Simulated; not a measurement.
**FePt3: magnetic states**

This session on FePt3 sets out to test the held total moment.

Computed with an electronic-structure code (DFT PBEsol, scalar-relativistic, plane waves, PAW, unless a step's input says otherwise).

### 1 The starting structure

Symmetry: Pm-3m, No. 221, cubic system. The conventional cell has a = 3.864 Å, b = 3.864 Å, c = 3.864 Å, α = 90.00°, β = 90.00°, γ = 90.00°. Around Fe (site symmetry m-3m) lie 12 Pt at 2.73 Å. Pt (site symmetry 4/mmm) has 4 Fe at 2.73 Å and 8 Pt at 2.73 Å as nearest neighbours.

As a file:

```cif
data_structure
_symmetry_space_group_name_H-M 'Pm-3m'
_symmetry_Int_Tables_number 221
_cell_length_a 3.8640
_cell_length_b 3.8640
_cell_length_c 3.8640
_cell_angle_alpha 90.000
_cell_angle_beta 90.000
_cell_angle_gamma 90.000
_cell_volume 57.69
loop_
_atom_site_label
_atom_site_type_symbol
_atom_site_symmetry_multiplicity
_atom_site_Wyckoff_symbol
_atom_site_fract_x
_atom_site_fract_y
_atom_site_fract_z
_atom_site_occupancy
Fe1 Fe 1 a 0.00000 0.00000 0.00000 1
Pt1 Pt 3 c 0.00000 0.50000 0.50000 1
```

The structure comes from the Crystallography Open Database; it is used as listed.

### 2 The base input

input.yaml

```yaml
crystal:
  lattice:
    - [3.864, 0.0, 0.0]
    - [0.0, 3.864, 0.0]
    - [0.0, 0.0, 3.864]
  atoms:
    - { symbol: Fe, position: [0.0, 0.0, 0.0], spin: 3.63 }
    - { symbol: Pt, position: [0.0, 0.5, 0.5], spin: 0.46 }
    - { symbol: Pt, position: [0.5, 0.0, 0.5], spin: 0.46 }
    - { symbol: Pt, position: [0.5, 0.5, 0.0], spin: 0.46 }
basis:
  ecutwfc: 420
kpoints:
  mp_grid: { grid: [12, 12, 12] }
hamiltonian:
  xc: pbesol
scf:
  occupations: { method: gaussian, width: 0.1 }
output:
  forces: true
  stress: true
  eigenvalues: true
  populations: true
  write_density: true
  write_potential: true
  elf: true
  volumetric_format: npy
magnetization:
  spin_polarized: true
```

It was run beforehand and gave: -10400.2508 eV/atom at zero smearing, pressure -0.95 GPa, largest force 0.000 eV/Å, no gap on the mesh, site moments Fe +3.26, Pt +0.38 (×3) μB, in 12 SCF cycles and 13 s.

### 3 Held total moment: 0 μB

input.yaml

```yaml
crystal:
  lattice:
    - [3.864, 0.0, 0.0]
    - [0.0, 3.864, 0.0]
    - [0.0, 0.0, 3.864]
  atoms:
    - { symbol: Fe, position: [0.0, 0.0, 0.0] }
    - { symbol: Pt, position: [0.0, 0.5, 0.5] }
    - { symbol: Pt, position: [0.5, 0.0, 0.5] }
    - { symbol: Pt, position: [0.5, 0.5, 0.0] }
basis:
  ecutwfc: 420
kpoints:
  mp_grid: { grid: [12, 12, 12] }
hamiltonian:
  xc: pbesol
scf:
  occupations: { method: gaussian, width: 0.1 }
  lower_state_search: "off"
output:
  forces: true
  stress: true
  eigenvalues: true
magnetization:
  spin_polarized: true
  initial_magnetization: 0.0
  spin_locking: { lock_magnetization: hard }
```

On the command line:

```
dft run input.yaml --threads 1 --pin off --max-ram 2560MiB --backend cpu --events-out ev --progress --plain --runs-dir out
```

The log of the run, cut to the lines that bear on the results:

```text
Warning: output.stress: scf.convergence.dr2_threshold = 1e-7 eV (the SCF's general default) is looser than the 4e-10 eV advised for a printed stress (1e-10 eV for each atom of the cell: 4). What an SCF threshold leaves in a stress goes as its square root, and in the free energy as the [...]
Warning: RAYON_NUM_THREADS=1 ignored (pool sized by the plan → 1); use --threads N
[...]
Pseudopotentials: kind: paw
Pseudopotential: Fe, paw, valence charge 16, recommended cutoff 420 eV (normal), Fe.paw
Pseudopotential: Pt, paw, valence charge 18, recommended cutoff 420 eV (normal), Pt.paw
Functional definition: PBEsol
[...]
Crystal: 4 atoms, lattice volume = 57.691 Å³
Basis set: ecut = 420 eV, 1141 PW (Γ), exchange–correlation on 54×54×54 points (8 copies of the dense FFT grid, shifted against one another)
Bands: 42, of which v1, the nominal top of the filled ones, is band 35 counted from 1 (34 counted from 0)
Symmetry: 48 space group operations
Space group: Pm-3m (ITA 221), of the structure as read, at distance tolerance 3.9e-5 Å
k-points: 84 of 1728
[...]
SCF iter   1: F=—  HF=-41618.436731 eV  |F-HF|=—  |Δ(HF+E_count)|=         —  Δρ=2.33e-1 (↑2.33e-1 ↓2.33e-1)  dr2=1.66e2  dr2_m=0.00e0  M=0.000 μB ∫|m|=0.000 μB  β_m=0.30  ethr=3.10e-3  ⟨swp⟩=5.4  Hψ=11022  notcnv=0  defer=1
[...]
spin=Collinear: Kerker preconditioning applied to the charge; magnetization (m = ρ↑ − ρ↓) channel mixes plain (no charge-response kernel on spin).
[...]
SCF iter  14: F=-41600.024635 eV  HF=-41600.024635 eV  |F-HF|=1.70e-9  |Δ(HF+E_count)|=   1.53e-9  Δρ=8.14e-7 (↑8.14e-7 ↓8.14e-7)  dr2=1.90e-9  dr2_m=0.00e0  M=0.000 μB ∫|m|=0.000 μB  ethr=2.69e-11  ⟨swp⟩=2.0  Hψ=8393  notcnv=0
[...]
SCF converged after 14 iterations
Stability checked in part: among states of this total moment the steps that led to this state did not find it unstable. No probe was made; neither looks for a lower state of another moment (fixed_total_moment; see scf.lower_state_search)
an eigenvalue changed by more than its tolerance at an iteration that met the thresholds in force, so the SCF went on 1 time: the last check found none over its tolerance
Magnetization: 0.0000 μB (35.0000 up, 35.0000 down)
Absolute magnetization: 0.0000 μB (∫|ρ↑−ρ↓|)
Spin contamination: 0.0000 ħ² per cell (⟨S²⟩ above its minimum at these occupations)
Per-site moments (μB) at R_I (Å): [(0.0, 1.127057498533238), (0.0, 1.127057498533238), (0.0, 1.127057498533238), (0.0, 1.127057498533238)]
Free energy (F): -41600.024635 eV
[...]
E sigma→0 (E₀):  -41600.001824 eV
Entropy (-TS):   -0.045622 eV (-11.406 meV/atom)
Fermi energy:    21.912022 (↑ 21.912022, ↓ 21.912022) eV
[...]
--- Forces (eV/Å), atoms counted from 1 ---
  atom   1  Fe    -0.00000000     0.00000000    -0.00000000
  atom   2  Pt     0.00000000    -0.00000000     0.00000000
  atom   3  Pt     0.00000000    -0.00000000    -0.00000000
  atom   4  Pt     0.00000000     0.00000000    -0.00000000
[...]
--- Stress (GPa, compression-positive) ---
      -10.477330      -0.000000       0.000000
       -0.000000     -10.477330       0.000000
       -0.000000       0.000000     -10.477330
  P = ⅓ Tr σ = -10.4773 GPa (-104.773 kbar)
--- Band table (eV; the first three rows and the last of 168) ---
[...]
```

Wall time 6.1 s (1 thread of AMD EPYC 9R45 (Zen 5), shared host); peak memory 0.56 GiB.

Read-out: -10400.0005 eV/atom at zero smearing, pressure -10.48 GPa and no gap on the mesh. The log warns that no starting moments were given.

### 4 Held total moment: 0.62 μB

input.yaml: that of step 3 with these lines changed.

```diff
@@ -25,3 +25,3 @@
   spin_polarized: true
-  initial_magnetization: 0.0
+  initial_magnetization: 0.62
   spin_locking: { lock_magnetization: hard }
```

On the command line:

```
dft run input.yaml --threads 1 --pin off --max-ram 2560MiB --backend cpu --events-out ev --progress --plain --runs-dir out
```

The log of the run, cut to the lines that bear on the results:

```text
Warning: output.stress: scf.convergence.dr2_threshold = 1e-7 eV (the SCF's general default) is looser than the 4e-10 eV advised for a printed stress (1e-10 eV for each atom of the cell: 4). What an SCF threshold leaves in a stress goes as its square root, and in the free energy as the [...]
Warning: RAYON_NUM_THREADS=1 ignored (pool sized by the plan → 1); use --threads N
[...]
[... 4 set-up lines as earlier in the session ...]
[...]
Crystal: 4 atoms, lattice volume = 57.691 Å³
Basis set: ecut = 420 eV, 1141 PW (Γ), exchange–correlation on 54×54×54 points (8 copies of the dense FFT grid, shifted against one another)
Bands: 43, of which v1, the nominal top of the filled ones, is band 35 counted from 1 (34 counted from 0)
[... 2 set-up lines as earlier in the session ...]
[...]
Magnetization: 0.6200 μB (35.3100 up, 34.6900 down)
Absolute magnetization: 1.7306 μB (∫|ρ↑−ρ↓|, with the PAW one-centre terms)
Spin contamination: 0.5606 ħ² per cell (⟨S²⟩ above its minimum at these occupations)
Per-site moments (μB) at R_I (Å): [(1.1619676800872087, 1.127057498533238), (-0.1650417683841958, 1.127057498533238), (-0.1650417683841954, 1.127057498533238), (-0.16504176838419543, 1.127057498533238)]
Free energy (F): -41600.093624 eV
[...]
E sigma→0 (E₀):  -41600.071393 eV
Entropy (-TS):   -0.044463 eV (-11.116 meV/atom)
Fermi energy:    21.943216 (↑ 21.754022, ↓ 22.132409) eV
[...]
--- Forces (eV/Å), atoms counted from 1 ---
  atom   1  Fe    -0.00000000    -0.00000000    -0.00000000
  atom   2  Pt     0.00000000     0.00000000    -0.00000000
  atom   3  Pt     0.00000000    -0.00000000     0.00000000
  atom   4  Pt     0.00000000    -0.00000000     0.00000000
[...]
--- Stress (GPa, compression-positive) ---
       -8.780981       0.000000       0.000000
        0.000000      -8.780981       0.000000
       -0.000000       0.000000      -8.780981
  P = ⅓ Tr σ = -8.7810 GPa (-87.810 kbar)
--- Band table (eV; the first three rows and the last of 168) ---
[...]
```

Wall time 12 s (1 thread of AMD EPYC 9R45 (Zen 5), shared host); peak memory 0.57 GiB.

This run gives -10400.0178 eV/atom at zero smearing, pressure -8.78 GPa and no gap on the mesh. Site moments in spheres: Fe +1.16, Pt -0.17 (×3) μB; cell moment 0.62 μB.

### 5 Held total moment set to 1.25 μB

input.yaml: that of step 4 with these lines changed.

```diff
@@ -25,3 +25,3 @@
   spin_polarized: true
-  initial_magnetization: 0.62
+  initial_magnetization: 1.25
   spin_locking: { lock_magnetization: hard }
```

On the command line:

```
dft run input.yaml --threads 1 --pin off --max-ram 2560MiB --backend cpu --events-out ev --progress --plain --runs-dir out
```

The log of the run, cut to the lines that bear on the results:

```text
Warning: output.stress: scf.convergence.dr2_threshold = 1e-7 eV (the SCF's general default) is looser than the 4e-10 eV advised for a printed stress (1e-10 eV for each atom of the cell: 4). What an SCF threshold leaves in a stress goes as its square root, and in the free energy as the [...]
Warning: RAYON_NUM_THREADS=1 ignored (pool sized by the plan → 1); use --threads N
[...]
[... 4 set-up lines as earlier in the session ...]
[...]
Crystal: 4 atoms, lattice volume = 57.691 Å³
Basis set: ecut = 420 eV, 1141 PW (Γ), exchange–correlation on 54×54×54 points (8 copies of the dense FFT grid, shifted against one another)
Bands: 43, of which v1, the nominal top of the filled ones, is band 35 counted from 1 (34 counted from 0)
[... 2 set-up lines as earlier in the session ...]
[...]
Magnetization: 1.2500 μB (35.6250 up, 34.3750 down)
Absolute magnetization: 2.7315 μB (∫|ρ↑−ρ↓|, with the PAW one-centre terms)
Spin contamination: 0.8426 ħ² per cell (⟨S²⟩ above its minimum at these occupations)
Per-site moments (μB) at R_I (Å): [(1.9665266672183568, 1.127057498533238), (-0.21311382730838574, 1.127057498533238), (-0.21311382730838618, 1.127057498533238), (-0.21311382730838574, 1.127057498533238)]
Free energy (F): -41600.257096 eV
[...]
E sigma→0 (E₀):  -41600.232620 eV
Entropy (-TS):   -0.048952 eV (-12.238 meV/atom)
Fermi energy:    21.983232 (↑ 21.658193, ↓ 22.308271) eV
[...]
--- Forces (eV/Å), atoms counted from 1 ---
  atom   1  Fe    -0.00000000     0.00000000     0.00000000
  atom   2  Pt     0.00000000     0.00000000     0.00000000
  atom   3  Pt    -0.00000000    -0.00000000     0.00000000
  atom   4  Pt     0.00000000    -0.00000000     0.00000000
[...]
--- Stress (GPa, compression-positive) ---
       -6.173904      -0.000000       0.000000
        0.000000      -6.173904       0.000000
        0.000000      -0.000000      -6.173904
  P = ⅓ Tr σ = -6.1739 GPa (-61.739 kbar)
--- Band table (eV; the first three rows and the last of 168) ---
[...]
```

Wall time 11 s (1 thread of AMD EPYC 9R45 (Zen 5), shared host); peak memory 0.6 GiB.

This run gives -10400.0582 eV/atom at zero smearing, pressure -6.17 GPa and no gap on the mesh. Site moments in spheres: Fe +1.97, Pt -0.21 (×3) μB; cell moment 1.25 μB.

### 6 Held total moment: 1.88 μB

input.yaml: that of step 5 with these lines changed.

```diff
@@ -25,3 +25,3 @@
   spin_polarized: true
-  initial_magnetization: 1.25
+  initial_magnetization: 1.88
   spin_locking: { lock_magnetization: hard }
```

On the command line:

```
dft run input.yaml --threads 1 --pin off --max-ram 2560MiB --backend cpu --events-out ev --progress --plain --runs-dir out
```

The log of the run, cut to the lines that bear on the results:

```text
[...]
SCF converged after 18 iterations
Stability checked in part: among states of this total moment the steps that led to this state did not find it unstable. No probe was made; neither looks for a lower state of another moment (fixed_total_moment; see scf.lower_state_search)
an eigenvalue changed by more than its tolerance at an iteration that met the thresholds in force, so the SCF went on 2 times, its first undamped step at iteration 16: the last check found none over its tolerance
Magnetization: 1.8800 μB (35.9400 up, 34.0600 down)
Absolute magnetization: 3.3289 μB (∫|ρ↑−ρ↓|, with the PAW one-centre terms)
Spin contamination: 0.9423 ħ² per cell (⟨S²⟩ above its minimum at these occupations)
Per-site moments (μB) at R_I (Å): [(2.555331510557885, 1.127057498533238), (-0.19360100330769903, 1.127057498533238), (-0.19360100330769878, 1.127057498533238), (-0.1936010033076989, 1.127057498533238)]
Free energy (F): -41600.488844 eV
[...]
E sigma→0 (E₀):  -41600.467178 eV
Entropy (-TS):   -0.043331 eV (-10.833 meV/atom)
Fermi energy:    22.019874 (↑ 21.623020, ↓ 22.416728) eV
[...]
--- Forces (eV/Å), atoms counted from 1 ---
  atom   1  Fe    -0.00000000     0.00000000     0.00000000
  atom   2  Pt     0.00000000    -0.00000000    -0.00000000
  atom   3  Pt     0.00000000    -0.00000000     0.00000000
  atom   4  Pt     0.00000000    -0.00000000    -0.00000000
[...]
--- Stress (GPa, compression-positive) ---
       -3.856131      -0.000000       0.000000
        0.000000      -3.856131       0.000000
        0.000000       0.000000      -3.856131
  P = ⅓ Tr σ = -3.8561 GPa (-38.561 kbar)
--- Band table (eV; the first three rows and the last of 168) ---
[...]
```

It took 15 s on 1 thread of AMD EPYC 9R45 (Zen 5), shared host; peak memory 0.61 GiB.

Result: -10400.1168 eV/atom at zero smearing, pressure -3.86 GPa and no gap on the mesh. Site moments in spheres: Fe +2.56, Pt -0.19 (×3) μB; cell moment 1.88 μB.

(Part 1 of 2 ends here.)
